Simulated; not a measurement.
# CH₄GeO: a spread of methods and bases

Aim: run CH₄GeO under a spread of inputs, and see what each costs and gives.

Method: the settings change from run to run; program: unnamed code, Gaussian basis.

## Step 1: The molecule

The structure was relaxed beforehand with PBE0-D4 in a triple-zeta def2 set.

SMILES `[CH3][Ge][OH]`, 7 atoms, charge 0, spin multiplicity 1.

Atoms are counted from 1 here; the program's logs count them from 0.

Bond lengths: C1–Ge2 2.003 Å, C1–H4 1.096 Å, C1–H5 1.092 Å, C1–H6 1.096 Å, Ge2–O3 1.791 Å, O3–H7 0.962 Å. Angles: Ge2–C1–H4 109.8°, Ge2–C1–H5 112.4°, Ge2–C1–H6 109.8°, H4–C1–H5 108.5°, H4–C1–H6 107.7°, H5–C1–H6 108.5°, C1–Ge2–O3 97.5°, Ge2–O3–H7 114.7°.

## Step 2: RPA/cc-pVDZ

This run has multiplicity 3, relativity set to none, correlated electrons set to outside_noble_gas, the search for lower states set to full.

Input file in.yaml:

```yaml
crystal:
  periodic: [false, false, false]
  atoms:
    - {symbol: C, position_ang: [-0.686480, 0.424364, -0.301775]}
    - {symbol: Ge, position_ang: [1.294470, 0.428640, -0.596621]}
    - {symbol: O, position_ang: [1.703986, -0.887359, 0.547802]}
    - {symbol: H, position_ang: [-1.096532, -0.562316, -0.544962]}
    - {symbol: H, position_ang: [-1.198970, 1.171364, -0.910901]}
    - {symbol: H, position_ang: [-0.905867, 0.626637, 0.752638]}
    - {symbol: H, position_ang: [0.950592, -1.269432, 1.008116]}
basis:
  gaussian: {orbitals: cc-pVDZ}
magnetization: {spin_polarized: true, initial_magnetization: 2}
hamiltonian: {xc: {name: PBE}, pseudopotentials: {relativity: none}}
correlation: {method: rpa, electrons: outside_noble_gas}
scf: {lower_state_search: full}
```

Command:

```bash
> dft run in.yaml --threads 2 --pin off --events-out ev --progress --plain --max-ram 32768MiB --backend cpu
```

What it wrote:

```text
Functional definition: PBE
  name "PBE"
  cite "Perdew, Burke & Ernzerhof, Phys. Rev. Lett. 77, 3865 (1996) doi:10.1103/PhysRevLett.77.3865"
  parent pbe
  parameter kappa = 0.804
  parameter beta = 0.06672455060314922
  exchange = pbe_x(kappa = kappa, mu = beta*pi^2/3)
  correlation = pbe_c(beta = beta)
763 factors; integrals over basis functions are off by at most 1.0e-3 eV
mean field evaluation 1: about -59640.5039 eV, gradient 5.2e1 eV
mean field evaluation 2: about -59640.5015 eV, gradient 5.2e1 eV
mean field evaluation 4: about -59647.3612 eV, gradient 3.0e1 eV
mean field evaluation 8: about -59652.0131 eV, gradient 1.8e-1 eV
mean field evaluation 16: about -59652.0124 eV, gradient 4.7e-5 eV
mean field evaluation 32: about -59651.1016 eV, gradient 3.2e0 eV
mean field evaluation 64: about -59648.6397 eV, gradient 3.8e0 eV
mean field evaluation 96: about -59647.3586 eV, gradient 3.3e1 eV
mean field -59652.01243132 eV, -2192.1710232647 hartree, gradient 3.0e-6 eV, S^2 2.001993; 6 other end points of the search recorded, 0 dependent functions left out
16 core orbitals not correlated: weight in the atoms' cores, before any rotation towards them, 0.987 or more for the frozen orbitals, at most 0.013 for the correlated occupied ones
reference -59601.02257114 eV, -2190.2971804653 hartree; 10, 8 occupied and 49, 51 virtual orbitals, 763 factors
Total energy: -59618.92166609 eV, -2190.9549600723 hartree
```

Run time: 9.5 s. Hardware: 2 threads, shared host.

⟨S²⟩ 2.002.

## Step 3: revPBE/def2-TZVPD

Set apart from the defaults: unrestricted orbitals, D3(BJ) dispersion, relativity set to scalar.

Edit in.yaml of step 2 so:

```diff
@@ -11,6 +11,5 @@
 basis:
-  gaussian: {orbitals: cc-pVDZ}
-magnetization: {spin_polarized: true, initial_magnetization: 2}
-hamiltonian: {xc: {name: PBE}, pseudopotentials: {relativity: none}}
-correlation: {method: rpa, electrons: outside_noble_gas}
-scf: {lower_state_search: full}
+  gaussian: {orbitals: def2-TZVPD}
+magnetization: {spin_polarized: true, initial_magnetization: 0}
+hamiltonian: {xc: {name: revPBE}, dispersion: d3bj, pseudopotentials: {relativity: scalar}}
+output: {forces: true}
```

Launched as before.

What it wrote:

```text
Functional definition: revPBE
  name "revPBE"
  cite "Zhang & Yang, Phys. Rev. Lett. 80, 890 (1998) doi:10.1103/PhysRevLett.80.890"
  cite "Perdew, Burke & Ernzerhof, Phys. Rev. Lett. 77, 3865 (1996) doi:10.1103/PhysRevLett.77.3865"
  parameter kappa = 1.245
  parameter beta = 0.06672455060314922
  exchange = pbe_x(kappa = kappa, mu = beta*pi^2/3)
  correlation = pbe_c(beta = beta)
935 factors; their error is unknown
mean field evaluation 1: about -60117.0065 eV, gradient 6.4e1 eV
mean field evaluation 2: about -60020.4472 eV, gradient 1.4e2 eV
mean field evaluation 4: about -60131.7887 eV, gradient 1.4e1 eV
mean field evaluation 8: about -60132.6981 eV, gradient 1.2e-1 eV
mean field evaluation 16: about -60132.6819 eV, gradient 3.2e-3 eV
mean field -60132.68193842 eV, -2209.8353018413 hartree, gradient 1.9e-5 eV, S^2 0.000000; 0 other end points of the search recorded, 0 dependent functions left out
the calculation of the forces begins
reference -60132.68199740 eV, -2209.8353040086 hartree; 25, 25 occupied and 142, 142 virtual orbitals, 935 factors
Total energy: -60132.97701988 eV, -2209.8461458849 hartree
Relativity: scalar
Atom 0 at    -0.686480     0.424364    -0.301775 Å, force    -0.035460     0.026116    -0.018721 eV/Å
Atom 1 at     1.294470     0.428640    -0.596621 Å, force     0.080047     0.507484    -0.476266 eV/Å
Atom 2 at     1.703986    -0.887359     0.547802 Å, force     0.715664    -0.308569     0.177378 eV/Å
Atom 3 at    -1.096532    -0.562316    -0.544962 Å, force    -0.090921    -0.226294    -0.056808 eV/Å
Atom 4 at    -1.198970     1.171364    -0.910901 Å, force    -0.129025     0.183552    -0.149184 eV/Å
Atom 5 at    -0.905867     0.626637     0.752638 Å, force    -0.047072     0.046944     0.241363 eV/Å
Atom 6 at     0.950592    -1.269432     1.008116 Å, force    -0.493232    -0.229232     0.282239 eV/Å
Dipole moment:    -0.372265     0.044825     0.013632 e Å
```

Run time: 6 s. Hardware: 2 threads, shared host.

Largest force 0.799 eV/Å, dipole 1.80 D, ⟨S²⟩ 0.000.

## Step 4: wB97X/def2-SVPD

Set apart from the defaults: multiplicity 3, finite nuclei.

Edit in.yaml of step 3 so:

```diff
@@ -11,5 +11,5 @@
 basis:
-  gaussian: {orbitals: def2-TZVPD}
-magnetization: {spin_polarized: true, initial_magnetization: 0}
-hamiltonian: {xc: {name: revPBE}, dispersion: d3bj, pseudopotentials: {relativity: scalar}}
+  gaussian: {orbitals: def2-SVPD, nuclear_model: gaussian}
+magnetization: {spin_polarized: true, initial_magnetization: 2}
+hamiltonian: {xc: {name: wB97X}}
 output: {forces: true}
```

The command is unchanged.

What it wrote:

```text
Functional definition: wB97X
  name "wB97X"
  cite "Chai & Head-Gordon, J. Chem. Phys. 128, 084106 (2008) doi:10.1063/1.2834918"
  cite "Becke, J. Chem. Phys. 107, 8554 (1997) doi:10.1063/1.475007"
  parameter omega = 0.3/bohr
  parameter cx = 0.157706
  parameter cx1 = 0.726479
  parameter cx2 = 1.04760
  parameter cx3 = -5.70635
  parameter cx4 = 13.2794
  parameter css1 = -4.33879
  parameter css2 = 18.2308
  parameter css3 = -31.7430
  parameter css4 = 17.2901
  parameter cos1 = 2.37031
  parameter cos2 = -11.3995
  parameter cos3 = 6.58405
  parameter cos4 = -3.78132
  # The coefficients of nought are those of the uniform gas.
  exchange = spin_sum(e_x_unif_sr(omega)*poly(b97_u_x, 1 - cx, cx1, cx2, cx3, cx4)) + cx*exact_x_sr(omega)
      + exact_x_lr(omega)
  correlation = spin_sum(e_c_pw_same_spin*poly(b97_u_same, 1, css1, css2, css3, css4))
      + integral(e_c_pw_opposite_spin*poly(b97_u_opposite, 1, cos1, cos2, cos3, cos4))
1105 factors; integrals over basis functions are off by at most 1.2e-3 eV
362 factors; integrals over basis functions are off by at most 1.2e-5 eV
mean field evaluation 1: about -59650.4413 eV, gradient 3.8e1 eV
mean field evaluation 2: about -59647.8471 eV, gradient 4.8e1 eV
mean field evaluation 4: about -59655.9059 eV, gradient 1.8e0 eV
mean field evaluation 8: about -59655.9495 eV, gradient 1.9e-1 eV
mean field evaluation 16: about -59655.9501 eV, gradient 6.0e-4 eV
mean field -59655.95008591 eV, -2192.3157294019 hartree, gradient 7.3e-5 eV, S^2 2.005231; 0 other end points of the search recorded, 0 dependent functions left out
the calculation of the forces begins
reference -59655.95006119 eV, -2192.3157284936 hartree; 26, 24 occupied and 87, 89 virtual orbitals, 1105 factors
Total energy: -59655.95006119 eV, -2192.3157284936 hartree
Atom 0 at    -0.686480     0.424364    -0.301775 Å, force    -0.841081     0.435414    -0.274004 eV/Å
Atom 1 at     1.294470     0.428640    -0.596621 Å, force    -0.574601    -0.172873     0.242202 eV/Å
Atom 2 at     1.703986    -0.887359     0.547802 Å, force     0.761245    -0.442551     0.293433 eV/Å
Atom 3 at    -1.096532    -0.562316    -0.544962 Å, force     0.262915    -0.197478    -0.219491 eV/Å
Atom 4 at    -1.198970     1.171364    -0.910901 Å, force    -0.000948     0.150821    -0.138130 eV/Å
Atom 5 at    -0.905867     0.626637     0.752638 Å, force     0.319644     0.158485     0.169105 eV/Å
Atom 6 at     0.950592    -1.269432     1.008116 Å, force     0.072826     0.068183    -0.073116 eV/Å
Dipole moment:    -0.535182     0.120858    -0.032004 e Å
```

Wall time 13 s (2 threads, shared host); peak memory 0.48 GiB.

Largest force 0.986 eV/Å, dipole 2.64 D, ⟨S²⟩ 2.005.

## Step 5: rPW86-PBE/aug-cc-pVDZ

Set apart from the defaults: rVV10 dispersion.

Edit in.yaml of step 4 so:

```diff
@@ -11,5 +11,4 @@
 basis:
-  gaussian: {orbitals: def2-SVPD, nuclear_model: gaussian}
-magnetization: {spin_polarized: true, initial_magnetization: 2}
-hamiltonian: {xc: {name: wB97X}}
+  gaussian: {orbitals: aug-cc-pVDZ}
+hamiltonian: {xc: {name: rPW86-PBE}, dispersion: rvv10}
 output: {forces: true}
```

Launched as before.

What it wrote:

```text
Functional definition: rPW86-PBE+rVV10
  name "rPW86-PBE+rVV10"
  cite "Murray, Lee & Langreth, J. Chem. Theory Comput. 5, 2754 (2009) doi:10.1021/ct900365q"
  cite "Perdew, Burke & Ernzerhof, Phys. Rev. Lett. 77, 3865 (1996) doi:10.1103/PhysRevLett.77.3865"
  cite "Vydrov & Van Voorhis, J. Chem. Phys. 133, 244103 (2010) doi:10.1063/1.3521275"
  cite "Sabatini, Gorni & de Gironcoli, Phys. Rev. B 87, 041108(R) (2013) doi:10.1103/PhysRevB.87.041108"
  parent "pbe"
  exchange = rpw86_x
  correlation = pbe_c + rvv10(6.3, 0.0093)
1102 factors; their error is unknown
mean field evaluation 1: about -59672.1125 eV, gradient 9.3e1 eV
mean field evaluation 2: about -59568.6071 eV, gradient 2.0e2 eV
mean field evaluation 4: about -59689.5460 eV, gradient 2.0e1 eV
mean field evaluation 8: about -59690.5923 eV, gradient 9.8e-2 eV
mean field evaluation 16: about -59690.5628 eV, gradient 3.8e-5 eV
mean field -59690.56280934 eV, -2193.5877235266 hartree, gradient 3.8e-5 eV, S^2 0.000000; 0 other end points of the search recorded, 0 dependent functions left out
the calculation of the forces begins
reference -59690.56296247 eV, -2193.5877291540 hartree; 25, 25 occupied and 93, 93 virtual orbitals, 1102 factors
Total energy: -59690.56296247 eV, -2193.5877291540 hartree
Atom 0 at    -0.686480     0.424364    -0.301775 Å, force    -0.041982     0.035073    -0.026014 eV/Å
Atom 1 at     1.294470     0.428640    -0.596621 Å, force     0.200224     0.968890    -0.916238 eV/Å
Atom 2 at     1.703986    -0.887359     0.547802 Å, force     0.856933    -0.677473     0.494297 eV/Å
Atom 3 at    -1.096532    -0.562316    -0.544962 Å, force    -0.164672    -0.363436    -0.087765 eV/Å
Atom 4 at    -1.198970     1.171364    -0.910901 Å, force    -0.216979     0.278836    -0.223553 eV/Å
Atom 5 at    -0.905867     0.626637     0.752638 Å, force    -0.094373     0.074694     0.390341 eV/Å
Atom 6 at     0.950592    -1.269432     1.008116 Å, force    -0.539151    -0.316585     0.368933 eV/Å
Dipole moment:    -0.378195     0.042809     0.016349 e Å
```

Run time: 8.1 s. Hardware: 2 threads, shared host.

Largest force 1.348 eV/Å, dipole 1.83 D.

## Step 6: B2GP-PLYP/STO-3G

Options: charge -1, multiplicity 2, the search for lower states set to full.

Edit in.yaml of step 5 so:

```diff
@@ -11,4 +11,6 @@
 basis:
-  gaussian: {orbitals: aug-cc-pVDZ}
-hamiltonian: {xc: {name: rPW86-PBE}, dispersion: rvv10}
-output: {forces: true}
+  gaussian: {orbitals: STO-3G}
+total_charge: -1
+magnetization: {spin_polarized: true, initial_magnetization: 1}
+hamiltonian: {xc: {name: B2GP-PLYP}}
+scf: {lower_state_search: full}
```

Same command.

What it wrote:

```text
Functional definition: B2GP-PLYP
  name "B2GP-PLYP"
  cite "Karton, Tarnopolsky, Lamère, Schatz & Martin, J. Phys. Chem. A 112, 12868 (2008) doi:10.1021/jp801805p"
  cite "Becke, Phys. Rev. A 38, 3098 (1988) doi:10.1103/PhysRevA.38.3098"
  cite "Lee, Yang & Parr, Phys. Rev. B 37, 785 (1988) doi:10.1103/PhysRevB.37.785"
  parameter a = 0.65
  parameter c = 0.36
  exchange = (1 - a)*b88_x + a*exact_x
  correlation = (1 - c)*lyp_c + c*(mp2_os + mp2_ss)
376 factors; integrals over basis functions are off by at most 2.8e-5 eV
mean field evaluation 1: about -58948.4957 eV, gradient 1.0e1 eV
mean field evaluation 2: about -58948.5418 eV, gradient 1.0e1 eV
mean field evaluation 4: about -58949.6792 eV, gradient 1.0e0 eV
mean field evaluation 8: about -58949.6948 eV, gradient 5.1e-2 eV
mean field evaluation 16: about -58949.6949 eV, gradient 2.4e-5 eV
mean field evaluation 32: about -58949.6949 eV, gradient 2.3e-3 eV
mean field evaluation 64: about -58949.6240 eV, gradient 9.7e-1 eV
mean field -58949.69485387 eV, -2166.3613283413 hartree, gradient 5.3e-6 eV, S^2 0.752387; 3 other end points of the search recorded, 0 dependent functions left out
11 core orbitals not correlated: weight in the atoms' cores, before any rotation towards them, 1.000 or more for the frozen orbitals, at most 0.000 for the correlated occupied ones
reference -58949.69493319 eV, -2166.3613312564 hartree; 15, 14 occupied and 6, 7 virtual orbitals, 376 factors
second order -3.51673165 eV of doubles, -0.00000000 eV of singles
Total energy: -58950.96095659 eV, -2166.4078567580 hartree
```

It took 2.7 s on 2 threads, shared host.

⟨S²⟩ 0.752.

[end of part 1 of 2]
